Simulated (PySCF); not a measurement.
# Potassium Chloride (KCl): geometry, electronic excitations

What electronic excitations should Potassium Chloride (KCl) (`[Cl][K]`) show?

Computed with PySCF 2.14.0, with density-fitted response routines of our own, on a single molecule in the gas phase. Atoms count from 0, in the outputs and in this text.

### 1 The molecule as given

2 atoms, charge 0, multiplicity 1; geometry from: GFN2-xTB.

Bonds of the start (Å): Cl0–K1 2.58.

### 2 Optimising the geometry at PBE0-D3(BJ)/def2-SVP

The job: settings as JSON, then the geometry in Å.

```
{"job": {"xc": "PBE0", "basis": "def2-SVP", "d3": "d3bj", "grid": 1, "kind": "geom"}, "charge": 0, "multiplicity": 1}
Cl     1.294180    -0.005710    -0.005770
K     -1.288670     0.008250    -0.022530
```

Launch:

```console
$ OMP_NUM_THREADS=1 python probes_run.py task.json out
```

The driver reads the jobs from task.json and runs them one after another.

**Question.** This job is followed by: TDDFT PBE0/def2-TZVPD, vertical, gas phase, core orbitals frozen in the response. Predict these results of the whole session: point group; rotational constants (main isotopes); lowest singlet (PBE0/def2-TZVPD); brightest single state of those computed; lowest triplet.

The runs gave:

```
                                quantity                        value
                             point group                          C∞v
    rotational constants (main isotopes)               3.89, 3.89 GHz
        lowest singlet (PBE0/def2-TZVPD)  3.90 eV (318 nm), f = 0.010
brightest single state of those computed  state 3, 4.16 eV, f = 0.066
                          lowest triplet                      3.85 eV
```

**Reading.** Relaxing lowered the energy by 0.017 eV in 2 steps; the close pair that moved most is Cl0–K1, from 2.583 to 2.655 Å. The lowest singlet, at 3.90 eV, is HOMO−1→LUMO 0.69, HOMO→LUMO 0.29 and is weak; of the 10 states computed, the strongest absorption comes from state 3 at 4.16 eV (the last state computed is bright too, and its partners may lie past the list). The lowest triplet lies 0.04 eV below the lowest singlet (triplets in Tamm-Dancoff, singlets in full TDDFT). The dipole moment, 10.15 D, compares with 10.24 D measured.

**Sources of the measured values.**

From NIST CCCBDB Release 22 (SRD 101), experimental dipoles, for the gas: dipole moment 10.239 D.

Wall-clock times with 2 atoms in the input: PBE0-D3(BJ)/def2-SVP geometry optimisation, 1.1 s; TDDFT PBE0/def2-TZVPD, 1.2 s. They ran on one thread (processor not recorded). This isn't a like-for-like benchmark.
